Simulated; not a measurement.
**C₂H₇AlO₂: a spread of methods and bases**

Aim: run C₂H₇AlO₂ under a spread of inputs, and see what each costs and gives.

Method: the settings change from run to run; program: unnamed code, Gaussian basis.

## Step 1: The molecule

The structure was relaxed beforehand with PBE0-D4 in a triple-zeta def2 set.

SMILES `CO[CH2][AlH][OH]`, 12 atoms, charge 0, spin multiplicity 1.

Atoms are counted from 1 here; the program's logs count them from 0.

Bond lengths: C1–O2 1.395 Å, C1–H6 1.091 Å, C1–H7 1.100 Å, C1–H8 1.104 Å, O2–C3 1.422 Å, C3–Al4 1.986 Å, C3–H9 1.102 Å, C3–H10 1.097 Å, Al4–O5 1.698 Å, Al4–H11 1.582 Å, O5–H12 0.957 Å. Angles: O2–C1–H6 108.0°, O2–C1–H7 111.7°, O2–C1–H8 111.9°, H6–C1–H7 108.9°, H6–C1–H8 108.5°, H7–C1–H8 107.8°, C1–O2–C3 111.9°, O2–C3–Al4 112.5°, O2–C3–H9 110.4°, O2–C3–H10 106.2°, Al4–C3–H9 113.4°, Al4–C3–H10 108.6°, H9–C3–H10 105.1°, C3–Al4–O5 118.5°, C3–Al4–H11 124.8°, O5–Al4–H11 116.7°, Al4–O5–H12 121.2°.

## Step 2: r2SCAN50/6-31G*

Options: atoms shaken by 0.03 Å, high accuracy.

in.yaml

```yaml
crystal:
  periodic: [false, false, false]
  atoms:
    - {symbol: C, position_ang: [-0.697470, -0.139194, 1.470860]}
    - {symbol: O, position_ang: [0.534265, 0.420305, 1.093192]}
    - {symbol: C, position_ang: [1.113853, -0.335632, 0.044885]}
    - {symbol: Al, position_ang: [0.193648, 0.012792, -1.711391]}
    - {symbol: O, position_ang: [-0.802717, 1.264570, -1.820408]}
    - {symbol: H, position_ang: [-1.134694, 0.458856, 2.257793]}
    - {symbol: H, position_ang: [-0.520783, -1.150868, 1.885095]}
    - {symbol: H, position_ang: [-1.428523, -0.198928, 0.653378]}
    - {symbol: H, position_ang: [1.243741, -1.371397, 0.337440]}
    - {symbol: H, position_ang: [2.214171, 0.015863, -0.011071]}
    - {symbol: H, position_ang: [0.526289, -0.835519, -2.991846]}
    - {symbol: H, position_ang: [-1.025155, 1.877014, -1.088715]}
basis:
  gaussian: {orbitals: "6-31G*"}
hamiltonian: {xc: {name: r2SCAN50}}
accuracy: high
output: {forces: true}
```

Started as:

```sh
$ dft run in.yaml --threads 4 --pin off --events-out ev --progress --plain --max-ram 10444MiB
```

Standard output, shortened:

```text
Functional definition: r2SCAN50
  name "r2SCAN50"
  cite "Bursch, Neugebauer, Ehlert & Grimme, J. Chem. Phys. 156, 134105 (2022) doi:10.1063/5.0086040"
  cite "Furness, Kaplan, Ning, Perdew & Sun, J. Phys. Chem. Lett. 11, 8208 (2020) doi:10.1021/acs.jpclett.0c02405"
  cite "Furness, Kaplan, Ning, Perdew & Sun, J. Phys. Chem. Lett. 11, 9248 (2020) doi:10.1021/acs.jpclett.0c03077"
  parent r2scan
[...]
2160 factors; integrals over basis functions are off by at most 3.3e-9 eV
[...]
mean field -12872.79818237 eV, -473.0666077060 hartree, gradient 7.3e-8 eV, S^2 0.000000; 0 other end points of the search recorded, 0 dependent functions left out
[...]
reference -12872.79818300 eV, -473.0666077291 hartree; 24, 24 occupied and 69, 69 virtual orbitals, 2160 factors
Total energy: -12872.79818300 eV, -473.0666077291 hartree
Atom 0 at    -0.697470    -0.139194     1.470860 Å, force     0.806789    -0.433179     0.347437 eV/Å
Atom 1 at     0.534265     0.420305     1.093192 Å, force    -0.917405    -0.334412    -0.074033 eV/Å
Atom 2 at     1.113853    -0.335632     0.044885 Å, force     1.772815     1.037787    -0.373833 eV/Å
Atom 3 at     0.193648     0.012792    -1.711391 Å, force     2.476164    -2.594737     0.724341 eV/Å
Atom 4 at    -0.802717     1.264570    -1.820408 Å, force    -2.418228     3.455924     0.958975 eV/Å
Atom 5 at    -1.134694     0.458856     2.257793 Å, force     0.092475     0.233222     0.057772 eV/Å
Atom 6 at    -0.520783    -1.150868     1.885095 Å, force    -0.317631     0.383436    -0.336444 eV/Å
Atom 7 at    -1.428523    -0.198928     0.653378 Å, force     0.271289    -0.021936    -0.057579 eV/Å
Atom 8 at     1.243741    -1.371397     0.337440 Å, force    -0.274906    -0.401456     0.126291 eV/Å
Atom 9 at     2.214171     0.015863    -0.011071 Å, force    -1.787943    -0.325221    -0.088291 eV/Å
Atom 10 at     0.526289    -0.835519    -2.991846 Å, force    -0.073988    -0.022044    -0.117698 eV/Å
Atom 11 at    -1.025155     1.877014    -1.088715 Å, force     0.370568    -0.977384    -1.166938 eV/Å
Dipole moment:    -0.131624    -0.109303     0.229689 e Å
```

It took 4.7 s on 4 threads of INTEL XEON PLATINUM 8581C at 2.10GHz, shared host.

Largest force 4.326 eV/Å, dipole 1.38 D.

## Step 3: wB97/cc-pVDZ

Options: charge +1, multiplicity 2.

in.yaml

```yaml
crystal:
  periodic: [false, false, false]
  atoms:
    - {symbol: C, position_ang: [-0.689758, -0.159859, 1.492698]}
    - {symbol: O, position_ang: [0.521673, 0.406843, 1.095440]}
    - {symbol: C, position_ang: [1.125788, -0.321859, 0.033901]}
    - {symbol: Al, position_ang: [0.227965, -0.009641, -1.710182]}
    - {symbol: O, position_ang: [-0.863943, 1.284361, -1.839440]}
    - {symbol: H, position_ang: [-1.106738, 0.460353, 2.287160]}
    - {symbol: H, position_ang: [-0.554302, -1.182823, 1.872688]}
    - {symbol: H, position_ang: [-1.415920, -0.201526, 0.662379]}
    - {symbol: H, position_ang: [1.210008, -1.388565, 0.298386]}
    - {symbol: H, position_ang: [2.159943, 0.038947, -0.035399]}
    - {symbol: H, position_ang: [0.499596, -0.844198, -3.026603]}
    - {symbol: H, position_ang: [-1.037311, 1.862769, -1.097126]}
basis:
  gaussian: {orbitals: cc-pVDZ}
total_charge: 1
magnetization: {spin_polarized: true, initial_magnetization: 1}
hamiltonian: {xc: {name: wB97}}
output: {forces: true}
```

Same command.

Standard output, shortened:

```text
Functional definition: wB97
  name "wB97"
  cite "Chai & Head-Gordon, J. Chem. Phys. 128, 084106 (2008) doi:10.1063/1.2834918"
  cite "Becke, J. Chem. Phys. 107, 8554 (1997) doi:10.1063/1.475007"
[...]
  # The coefficients of nought are those of the uniform gas.
[...]
      + integral(e_c_pw_opposite_spin*poly(b97_u_opposite, 1, cos1, cos2, cos3, cos4))
1289 factors; their error is unknown
424 factors; integrals over basis functions are off by at most 2.4e-5 eV
[...]
mean field -12869.46215012 eV, -472.9440107823 hartree, gradient 5.4e-5 eV, S^2 0.755997; 0 other end points of the search recorded, 0 dependent functions left out
[...]
reference -12869.46213849 eV, -472.9440103547 hartree; 24, 23 occupied and 85, 86 virtual orbitals, 1289 factors
Total energy: -12869.46213849 eV, -472.9440103547 hartree
[...]
Atom 2 at     1.125788    -0.321859     0.033901 Å, force     0.928668     0.891065     3.943338 eV/Å
Atom 3 at     0.227965    -0.009641    -1.710182 Å, force    -0.585370     0.120620    -2.288607 eV/Å
Atom 4 at    -0.863943     1.284361    -1.839440 Å, force     0.126372    -0.233084     0.500229 eV/Å
Atom 5 at    -1.106738     0.460353     2.287160 Å, force    -0.022568     0.198782     0.171192 eV/Å
Atom 6 at    -0.554302    -1.182823     1.872688 Å, force     0.212208    -0.160571     0.010828 eV/Å
Atom 7 at    -1.415920    -0.201526     0.662379 Å, force     0.097001     0.167666    -0.175730 eV/Å
Atom 8 at     1.210008    -1.388565     0.298386 Å, force    -0.696464    -0.447083    -0.366628 eV/Å
Atom 9 at     2.159943     0.038947    -0.035399 Å, force     0.178424     0.501126    -0.449832 eV/Å
Atom 10 at     0.499596    -0.844198    -3.026603 Å, force     0.239010    -0.144100     0.479388 eV/Å
Atom 11 at    -1.037311     1.862769    -1.097126 Å, force    -0.352745     0.596818     0.082966 eV/Å
Dipole moment:     0.299890    -0.478050     0.620731 e Å
```

Run time: 3.5 s. Hardware: 4 threads of INTEL XEON PLATINUM 8581C at 2.10GHz, shared host.

Largest force 4.148 eV/Å, ⟨S²⟩ 0.756.

## Step 4: RPBE/cc-pVTZ-DK

Options: a grid of angular degree 23.

in.yaml: that of step 3 with these lines changed.

```diff
@@ -16,6 +16,4 @@
 basis:
-  gaussian: {orbitals: cc-pVDZ}
-total_charge: 1
-magnetization: {spin_polarized: true, initial_magnetization: 1}
-hamiltonian: {xc: {name: wB97}}
+  gaussian: {orbitals: cc-pVTZ-DK, final_grid: {core_spheres: 8, valence_spheres: 7, degree: 23}}
+hamiltonian: {xc: {name: RPBE}}
 output: {forces: true}
```

Launched as before.

Standard output, shortened:

```text
Functional definition: RPBE
  name "RPBE"
  cite "Hammer, Hansen & Nørskov, Phys. Rev. B 59, 7413 (1999) doi:10.1103/PhysRevB.59.7413"
  cite "Perdew, Burke & Ernzerhof, Phys. Rev. Lett. 77, 3865 (1996) doi:10.1103/PhysRevLett.77.3865"
[...]
1354 factors; their error is unknown
[...]
mean field -12897.26033099 eV, -473.9655750869 hartree, gradient 2.6e-5 eV, S^2 0.000000; 0 other end points of the search recorded, 0 dependent functions left out
[...]
reference -12897.26037744 eV, -473.9655767937 hartree; 24, 24 occupied and 228, 228 virtual orbitals, 1354 factors
Total energy: -12897.26037744 eV, -473.9655767937 hartree
Relativity: scalar
Atom 0 at    -0.689758    -0.159859     1.492698 Å, force    -0.418939    -0.197659     0.161663 eV/Å
Atom 1 at     0.521673     0.406843     1.095440 Å, force     0.384787     0.766395     0.392816 eV/Å
Atom 2 at     1.125788    -0.321859     0.033901 Å, force     0.262514    -0.299817    -0.304942 eV/Å
Atom 3 at     0.227965    -0.009641    -1.710182 Å, force     0.375269    -0.495575    -0.086793 eV/Å
Atom 4 at    -0.863943     1.284361    -1.839440 Å, force    -0.493935     0.409333    -0.516318 eV/Å
Atom 5 at    -1.106738     0.460353     2.287160 Å, force    -0.109084     0.152512     0.204927 eV/Å
Atom 6 at    -0.554302    -1.182823     1.872688 Å, force    -0.015268    -0.283271     0.125237 eV/Å
Atom 7 at    -1.415920    -0.201526     0.662379 Å, force    -0.231458    -0.038624    -0.170287 eV/Å
Atom 8 at     1.210008    -1.388565     0.298386 Å, force     0.052145    -0.274629     0.052289 eV/Å
Atom 9 at     2.159943     0.038947    -0.035399 Å, force     0.258983     0.079944    -0.012355 eV/Å
Atom 10 at     0.499596    -0.844198    -3.026603 Å, force     0.022121    -0.100804    -0.210089 eV/Å
Atom 11 at    -1.037311     1.862769    -1.097126 Å, force    -0.087134     0.282195     0.363852 eV/Å
Dipole moment:     0.001416    -0.104037     0.265145 e Å
```

Wall time 1.4 s (4 threads of INTEL XEON PLATINUM 8581C at 2.10GHz, shared host).

Largest force 0.943 eV/Å, dipole 1.37 D.

## Step 5: wPBEh/6-31++G**

Set apart from the defaults: high accuracy.

in.yaml: that of step 4 with these lines changed.

```diff
@@ -16,4 +16,4 @@
 basis:
-  gaussian: {orbitals: cc-pVTZ-DK, final_grid: {core_spheres: 8, valence_spheres: 7, degree: 23}}
-hamiltonian: {xc: {name: RPBE}}
-output: {forces: true}
+  gaussian: {orbitals: "6-31++G**"}
+hamiltonian: {xc: {name: wPBEh}}
+accuracy: high
```

Launched as before.

Standard output, shortened:

```text
Functional definition: wPBEh
  name "wPBEh"
  cite "Heyd, Scuseria & Ernzerhof, J. Chem. Phys. 118, 8207 (2003) doi:10.1063/1.1564060"
  cite "Krukau, Vydrov, Izmaylov & Scuseria, J. Chem. Phys. 125, 224106 (2006) doi:10.1063/1.2404663"
  cite "Heyd & Scuseria, J. Chem. Phys. 120, 7274 (2004) doi:10.1063/1.1668634"
  cite "Ernzerhof & Perdew, J. Chem. Phys. 109, 3313 (1998) doi:10.1063/1.476928"
  cite "Perdew, Burke & Ernzerhof, Phys. Rev. Lett. 77, 3865 (1996) doi:10.1103/PhysRevLett.77.3865"
  parent pbe
[...]
3047 factors; integrals over basis functions are off by at most 3.9e-9 eV
146 factors; integrals over basis functions are off by at most 2.2e-9 eV
[...]
mean field -12870.51829413 eV, -472.9828233588 hartree, gradient 1.5e-8 eV, S^2 0.000000; 0 other end points of the search recorded, 0 dependent functions left out
reference -12870.51830136 eV, -472.9828236243 hartree; 24, 24 occupied and 117, 117 virtual orbitals, 3047 factors
Total energy: -12870.51830136 eV, -472.9828236243 hartree
```

Wall time 4.2 s (4 threads of INTEL XEON PLATINUM 8581C at 2.10GHz, shared host); peak memory 0.72 GiB.

## Step 6: B97/def2-mTZVPP

Options: finite nuclei, high accuracy.

in.yaml: that of step 5 with these lines changed.

```diff
@@ -16,4 +16,5 @@
 basis:
-  gaussian: {orbitals: "6-31++G**"}
-hamiltonian: {xc: {name: wPBEh}}
+  gaussian: {orbitals: def2-mTZVPP, nuclear_model: gaussian}
+hamiltonian: {xc: {name: B97}}
 accuracy: high
+output: {forces: true}
```

The command is unchanged.

Standard output, shortened:

```text
Functional definition: B97
  name "B97"
  cite "Becke, J. Chem. Phys. 107, 8554 (1997) doi:10.1063/1.475007"
[...]
      + integral(e_c_pw_opposite_spin*poly(b97_u_opposite, cos0, cos1, cos2))
3142 factors; integrals over basis functions are off by at most 2.6e-8 eV
[...]
mean field -12879.15037072 eV, -473.3000463223 hartree, gradient 5.8e-8 eV, S^2 0.000000; 0 other end points of the search recorded, 0 dependent functions left out
[...]
reference -12879.15037339 eV, -473.3000464204 hartree; 24, 24 occupied and 119, 119 virtual orbitals, 3142 factors
Total energy: -12879.15037339 eV, -473.3000464204 hartree
Atom 0 at    -0.689758    -0.159859     1.492698 Å, force    -0.311677    -0.119181     0.136422 eV/Å
Atom 1 at     0.521673     0.406843     1.095440 Å, force     0.171443     0.334432     0.184700 eV/Å
Atom 2 at     1.125788    -0.321859     0.033901 Å, force     0.219736    -0.193300    -0.225460 eV/Å
Atom 3 at     0.227965    -0.009641    -1.710182 Å, force     0.189181    -0.285412    -0.133397 eV/Å
Atom 4 at    -0.863943     1.284361    -1.839440 Å, force    -0.245335     0.237864    -0.184164 eV/Å
Atom 5 at    -1.106738     0.460353     2.287160 Å, force    -0.033883     0.042555     0.064003 eV/Å
Atom 6 at    -0.554302    -1.182823     1.872688 Å, force     0.000269    -0.072030     0.043406 eV/Å
Atom 7 at    -1.415920    -0.201526     0.662379 Å, force    -0.066336    -0.004151    -0.035704 eV/Å
Atom 8 at     1.210008    -1.388565     0.298386 Å, force     0.030234    -0.071624     0.034430 eV/Å
Atom 9 at     2.159943     0.038947    -0.035399 Å, force     0.084805     0.025018     0.018679 eV/Å
Atom 10 at     0.499596    -0.844198    -3.026603 Å, force    -0.004949     0.005014    -0.012700 eV/Å
Atom 11 at    -1.037311     1.862769    -1.097126 Å, force    -0.033490     0.100816     0.109786 eV/Å
Dipole moment:     0.004615    -0.173454     0.241581 e Å
```

Run time: 10 s. Hardware: 4 threads of INTEL XEON PLATINUM 8581C at 2.10GHz, shared host; peak memory 0.94 GiB.

Largest force 0.419 eV/Å, dipole 1.43 D.

(Part 1 of 2 ends here.)

Hardware used for the timed runs behind this: 4 threads of Intel Xeon Platinum 8581C. The machines were shared with other jobs. The program was a development build.
